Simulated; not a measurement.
# BaTiO3: response to strain, part 2 of 2

BaTiO3 is deformed so: zz strain of -3 %. What stress and forces result, by LAPW, PAW and all-electron datasets made for the crystal?

DFT PBEsol; a database cell (COD). «Crystal datasets» are all-electron PAW datasets made for this crystal. The steps go on from the part before.

### 5 All-electron PAW on datasets made for the crystal

Contents of input.yaml:

```yaml
crystal:
  lattice:
    - [3.9841, 0.0, 0.0]
    - [0.0, 2.83705, 2.760426]
    - [0.0, -2.83705, 2.760426]
  atoms:
    - { symbol: Ba, position: [0.0, 0.0, 0.0] }
    - { symbol: Ti, position: [0.5, 0.5079, 0.5079] }
    - { symbol: O, position: [0.0, 0.4921, 0.4921] }
    - { symbol: O, position: [0.5, 0.50251, 0.99371] }
    - { symbol: O, position: [0.5, 0.99371, 0.50251] }
kpoints:
  mp_grid: { grid: [8, 8, 8] }
scf:
  occupations: { method: fermi_dirac, width: 0.05 }
hamiltonian:
  xc: pbesol
  pseudopotentials: { kind: all_electron, datasets: crystal }
output:
  forces: true
  stress: true
  eigenvalues: true
  efg: { contact_densities: true }
```

Launch:

```
> dft run input.yaml --threads 2 --pin off --max-ram 8192MiB --backend cpu --events-out ev --progress --plain --runs-dir out
```

The program printed:

```text
hamiltonian.pseudopotentials.datasets: crystal makes datasets for this crystal and solves the spheres of its atoms anew in each pass: cutoff 600.0 eV, the density's 2400.0 eV; for an error of 0.50 meV an atom under PBE, 2.5 meV for the cell; an energy difference from a run of another recipe may be off by several times the error for the cell, under r2SCAN by more, where some 0.1 meV an atom stays at smaller errors; O in spheres of 0.884 Å, 6 of its electrons in bands; Ti in spheres of 1.032 Å, 12 of its electrons in bands; Ba in spheres of 1.376 Å, 10 of its electrons in bands
Ba: output.efg is read without spin–orbit coupling, which moves field gradients at and beside such atoms by some per cent and up to a factor of two; PAW files take it under magnetization.noncollinear and magnetization.spin_orbit
Engine: dft
Pseudopotentials: kind: all_electron
Pseudopotential: Ba, paw, valence charge 10, recommended cutoff 600 eV (normal), Koelling and Harmon's equation, gaussian nucleus
Pseudopotential: Ti, paw, valence charge 12, recommended cutoff 600 eV (normal), Koelling and Harmon's equation, gaussian nucleus
Pseudopotential: O, paw, valence charge 6, recommended cutoff 600 eV (normal), Koelling and Harmon's equation, gaussian nucleus
Functional definition: PBEsol
  exchange = pbesol_x
  correlation = pbesol_c
Crystal: 5 atoms, lattice volume = 62.403 Å³
Basis set: ecut = 600 eV, 2075 PW (Γ), exchange–correlation on 64×64×64 points (8 copies of the dense FFT grid, shifted against one another)
Bands: 25, of which v1, the nominal top of the filled ones, is band 20 counted from 1 (19 counted from 0)
Symmetry: 4 space group operations
Space group: Amm2 (ITA 38), of the structure as read, at distance tolerance 4.0e-5 Å
k-points: 105 of 512 (time reversal used)
Non-local potential: Ba, projectors of the file, l = 0: 2, l = 1: 2, l = 2: 2, l = 3: 2
Non-local potential: Ti, projectors of the file, l = 0: 2, l = 1: 2, l = 2: 2
Non-local potential: O, projectors of the file, l = 0: 1, l = 1: 2
PAW form: soft (Blöchl's): semilocal exchange-correlation on the pseudo side does not see the compensation charge
PAW one-centre angular grid: Ba, 194 points (default); XC on its mesh's 1851 points in the sphere
PAW one-centre angular grid: Ti, 590 points (default); XC on its mesh's 1855 points in the sphere
PAW one-centre angular grid: O, 110 points (default); XC on its mesh's 1903 points in the sphere
Initial density: superposition of atomic densities (neutral atoms: chi_scale 0, normalization atom)
Initial wavefunctions: pseudopotential atomic-orbital guess
Functional: x = pbesol(κ = 0.804, μ = 0.12345679012345678), c = pbesol(β = 0.046)
iter 1 solved again at ethr=6.07e-2 eV; its pass at ethr=1.00e-1 eV (dr2=2.43e1 eV) is discarded
SCF iter   1: F=—  HF=-250632.426021 eV  |F-HF|=—  |Δ(HF+E_count)|=         —  Δρ=1.94e-1  dr2=2.43e1  ethr=6.07e-2  ⟨swp⟩=2.4  Hψ=13279  notcnv=0
preconditioner: auto → Resta (q_TF=auto, 2.533 Å⁻¹)  ε∞=3.6  [insulator: Δε(μ)=5.774 eV  Ē_g=18.005 eV  σ=0.050 eV  W_gap=1.00  n_scr=18 (ndim 8)  ℏωp=29.0 eV  f_vac=0.000  D(μ)=0.00/eV (n_scr^D=0)  ε∞_Penn≈3.6]
SCF iter   2: F=—  HF=-250627.311258 eV  |F-HF|=—  |Δ(HF+E_count)|=    5.11e0  Δρ=9.45e-2  dr2=3.42e0  ethr=6.06e-2  ⟨swp⟩=4.5  Hψ=7112  notcnv=0  defer=6
SCF iter   3: F=—  HF=-250626.835726 eV  |F-HF|=—  |Δ(HF+E_count)|=   4.76e-1  Δρ=2.87e-2  dr2=4.84e-1  ethr=8.55e-3  ⟨swp⟩=3.4  Hψ=6350  notcnv=0  defer=35
SCF iter   4: F=—  HF=-250626.864188 eV  |F-HF|=—  |Δ(HF+E_count)|=   2.85e-2  Δρ=3.25e-2  dr2=7.56e-1  ethr=1.21e-3  ⟨swp⟩=4.6  Hψ=7276  notcnv=0  defer=14
SCF iter   5: F=—  HF=-250626.770503 eV  |F-HF|=—  |Δ(HF+E_count)|=   9.37e-2  Δρ=1.48e-2  dr2=1.63e-1  ethr=1.21e-3  ⟨swp⟩=3.2  Hψ=5639  notcnv=0  defer=16
iter 6 solved again at ethr=4.65e-6 eV; its pass at ethr=4.07e-4 eV (dr2=1.86e-3 eV) is discarded
SCF iter   6: F=—  HF=-250626.745667 eV  |F-HF|=—  |Δ(HF+E_count)|=   2.48e-2  Δρ=1.95e-3  dr2=1.91e-3  ethr=4.65e-6  ⟨swp⟩=4.2  Hψ=14357  notcnv=0  defer=12
SCF iter   7: F=—  HF=-250626.745765 eV  |F-HF|=—  |Δ(HF+E_count)|=   9.80e-5  Δρ=1.68e-3  dr2=1.65e-3  ethr=4.65e-6  ⟨swp⟩=3.3  Hψ=5741  notcnv=0  defer=12
SCF iter   8: F=—  HF=-250626.745505 eV  |F-HF|=—  |Δ(HF+E_count)|=   2.60e-4  Δρ=6.39e-4  dr2=2.45e-4  ethr=4.12e-6  ⟨swp⟩=3.1  Hψ=5099  notcnv=0  defer=5
SCF iter   9: F=—  HF=-250626.745483 eV  |F-HF|=—  |Δ(HF+E_count)|=   2.24e-5  Δρ=6.59e-5  dr2=2.55e-6  ethr=6.11e-7  ⟨swp⟩=2.6  Hψ=4827  notcnv=0  defer=1
SCF iter  10: F=—  HF=-250626.745479 eV  |F-HF|=—  |Δ(HF+E_count)|=   3.72e-6  Δρ=3.44e-5  dr2=3.98e-7  ethr=6.38e-9  ⟨swp⟩=4.8  Hψ=8436  notcnv=0  defer=1
SCF iter  11: F=—  HF=-250626.745479 eV  |F-HF|=—  |Δ(HF+E_count)|=   7.31e-8  Δρ=2.73e-5  dr2=5.90e-7  ethr=9.94e-10  ⟨swp⟩=3.2  Hψ=6169  notcnv=0  defer=1
SCF iter  12: F=-250626.745479 eV  HF=-250626.745479 eV  |F-HF|=5.15e-8  |Δ(HF+E_count)|=   8.60e-8  Δρ=8.75e-6  dr2=6.01e-8  ethr=9.94e-10  ⟨swp⟩=2.1  Hψ=4749  notcnv=0  defer=1
SCF 1 converged in 12 iterations: F = -250626.745479 eV  dr2 = 6.01e-8
  Residual-converged pass: ⟨swp⟩=4.5  Hψ=8373  notcnv=0  max |occ|·‖R‖ = 6.6e-6 eV (tolerance 6.7e-6 eV)  dr2=5.57e-8  dr2_onsite=1.40e-8  max |Δocc| = 5.6e-13
SCF converged after 12 iterations
Free energy (F): -250626.745479 eV
Harris-Foulkes:  -250626.745479 eV  (|F-HF|=5.15e-8)
Internal energy: -250626.745479 eV  (E = F + TS)
E sigma→0 (E₀):  -250626.745479 eV
Past the cutoff: the bands carry plane waves up to 1.75 times it, of which those up to 1.5 times it add -0.000082 eV an atom, each by itself; the spheres take 0.000106 eV an atom off the energy for waves past 1.75 times it
By the cutoff:   a pressure is off by up to 0.006 GPa (1.2 times the spheres' own share and the shells' term, over an atom's volume, and 0.004 GPa: a bound that held against runs at twice the plane waves)
Past the cutoffs: a stress includes 0.0015 GPa for waves and charges beyond them, in addition to the slope of what the spheres take
In the spheres:  the bands' charges fall short by 3.4e-7 e at most (sound up to 1e-3)
Fermi energy:    13.529070 eV
--- Per-component energies (eV) ---
  The terms above E_closure are by the made datasets' own strengths, without shells solved beside the bands.
--- Forces (eV/Å), atoms counted from 1 ---
  atom   1  Ba    -0.00000000     0.00000000     0.07586535
  atom   2  Ti    -0.00000000     0.00000000     0.05335320
  atom   3  O     -0.00000000     0.00000000     0.11519961
  atom   4  O      0.00000000    -0.03997854    -0.12219159
  atom   5  O      0.00000000     0.03997854    -0.12219159
  max |Σ_I F_I| component: 3.50e-5 eV/Å
--- Stress (GPa, compression-positive) ---
       -0.437037       0.000000       0.000000
        0.000000      -1.828287      -0.000000
        0.000000      -0.000000       5.067614
  P = ⅓ Tr σ = 0.9341 GPa (9.341 kbar)
--- PAW observables at the nuclei: V_zz in 10²¹ V/m², potentials from the cell's mean, atoms counted from 1 ---
  atom   1  Ba V_zz =    -2.125353   η = 0.6021   by run symmetry: allowed
            electrostatic potential = -9626.204688 V   contact ρ = 2062251.186291 e/Å³
  atom   2  Ti V_zz =    -0.983107   η = 0.5326   by run symmetry: allowed
            electrostatic potential = -2528.952190 V   contact ρ = 56692.006229 e/Å³
  atom   3  O  V_zz =    +2.427705   η = 0.0312   by run symmetry: allowed
            electrostatic potential = -627.213107 V   contact ρ = 2144.292961 e/Å³
  atom   4  O  V_zz =    +1.839351   η = 0.2104   by run symmetry: allowed
            electrostatic potential = -627.179232 V   contact ρ = 2144.357082 e/Å³
  atom   5  O  V_zz =    +1.839351   η = 0.2104   by run symmetry: allowed
            electrostatic potential = -627.179232 V   contact ρ = 2144.357082 e/Å³
--- Band table (eV; the first three rows and the last of 105) ---
  k-point 0: bands = ["-43.5682", "-19.9438", "-19.9244", "-19.9196", "-11.9708", "-4.2684", "-3.6146", "-3.5700", "2.7856", "2.8047", "2.8795", "10.2098", "10.2809", "10.3921", "11.3301", "11.3345", "11.3972", "12.3678", "12.3740", "12.5174", "14.4612", "14.4677"]
  k-point 1: bands = ["-43.5680", "-19.9494", "-19.9279", "-19.9192", "-11.9498", "-4.2775", "-3.6022", "-3.5658", "2.8324", "2.8387", "2.9266", "9.9963", "10.2280", "10.2812", "11.1264", "11.1533", "11.2789", "12.0364", "12.2626", "12.3530", "14.4830", "14.7853"]
  k-point 2: bands = ["-43.5675", "-19.9686", "-19.9304", "-19.9183", "-11.8982", "-4.3598", "-3.5649", "-3.4908", "2.9010", "2.9288", "3.0784", "9.3554", "10.0496", "10.1025", "10.7852", "10.8594", "10.9964", "11.3492", "12.0589", "12.1159", "14.5320", "15.4508"]
  k-point 104: bands = ["-43.5646", "-19.9983", "-19.9828", "-19.9708", "-11.6580", "-3.3609", "-3.2920", "-3.2867", "1.9874", "2.0169", "2.0211", "7.9982", "8.6126", "8.7101", "10.1639", "10.1661", "10.3461", "12.5173", "12.5607", "12.5710", "16.9158", "17.0026"]
```

Run time: 40 s. Hardware: 2 threads of Intel Xeon 6975P-C (Granite Rapids), shared host; peak memory 1.9 GiB.

This run gives: pressure 0.93 GPa; gap on the k mesh 1.89 eV; largest force 0.129 eV/Å; Vzz Ba1 -2.13 (η = 0.60), Ti2 -0.98 (η = 0.53), O3 2.43 (η = 0.03), O4 1.84 (η = 0.21) (10²¹ V/m²).

### 6 Side by side

Stress (GPa, compression positive):

```
          method     xx     yy    zz    yz    xz    xy
            LAPW  -0.44  -1.83  5.07  0.00  0.00  0.00
             PAW  -0.45  -1.83  5.06  0.00  0.00  0.00
crystal datasets  -0.44  -1.83  5.07  0.00  0.00  0.00
```

Forces (eV/Å):

```
atom  LAPW x  LAPW y  LAPW z  PAW x   PAW y   PAW z  crystal datasets x  crystal datasets y  crystal datasets z
 Ba1   0.000   0.000   0.076  0.000   0.000   0.076               0.000               0.000               0.076
 Ti2   0.000   0.000   0.053  0.000   0.000   0.049               0.000               0.000               0.053
  O3   0.000   0.000   0.115  0.000   0.000   0.115               0.000               0.000               0.115
  O4   0.000  -0.040  -0.122  0.000  -0.042  -0.120               0.000              -0.040              -0.122
  O5   0.000   0.040  -0.122  0.000   0.042  -0.120               0.000               0.040              -0.122
```

| method | pressure (GPa) | gap on the k mesh (eV) | largest force (eV/Å) | Vzz Ba1 (10²¹ V/m²) | Vzz Ti2 (10²¹ V/m²) | Vzz O3 (10²¹ V/m²) | SCF cycles, all passes |
| --- | --- | --- | --- | --- | --- | --- | --- |
| LAPW | 0.93 | 1.89 | 0.129 | – | – | – | 12 |
| PAW | 0.93 | 1.90 | 0.127 | -2.11 | -0.99 | 2.52 | 6 |
| crystal datasets | 0.93 | 1.89 | 0.129 | -2.13 | -0.98 | 2.43 | 12 |

### 7 What came out

The summary covers parts 1 to 2.

| quantity | value |
| --- | --- |
| pressure | LAPW 0.93, PAW 0.93, crystal datasets 0.93 GPa |
| largest shear or deviatoric stress (LAPW) | 4.13 GPa |

**Reading.** The largest part of the stress beyond the pressure is 4.13 GPa in size, in the zz component; the atoms are carried along and not relaxed. No run of the undeformed cell stands beside it, so the pressure holds what the given cell had before the change. PAW: stress within 0.01 GPa of LAPW, forces within 5 meV/Å. Crystal datasets: stress within 0.01 GPa of LAPW, forces within 1 meV/Å. Spin-orbit coupling is left out, though the cell holds Ba; in elements this heavy it can shift bands and gaps by tenths of an eV.

The gaps are Kohn-Sham values of a semilocal functional, not quasiparticle or optical gaps. Such gaps usually fall short of the measured ones.
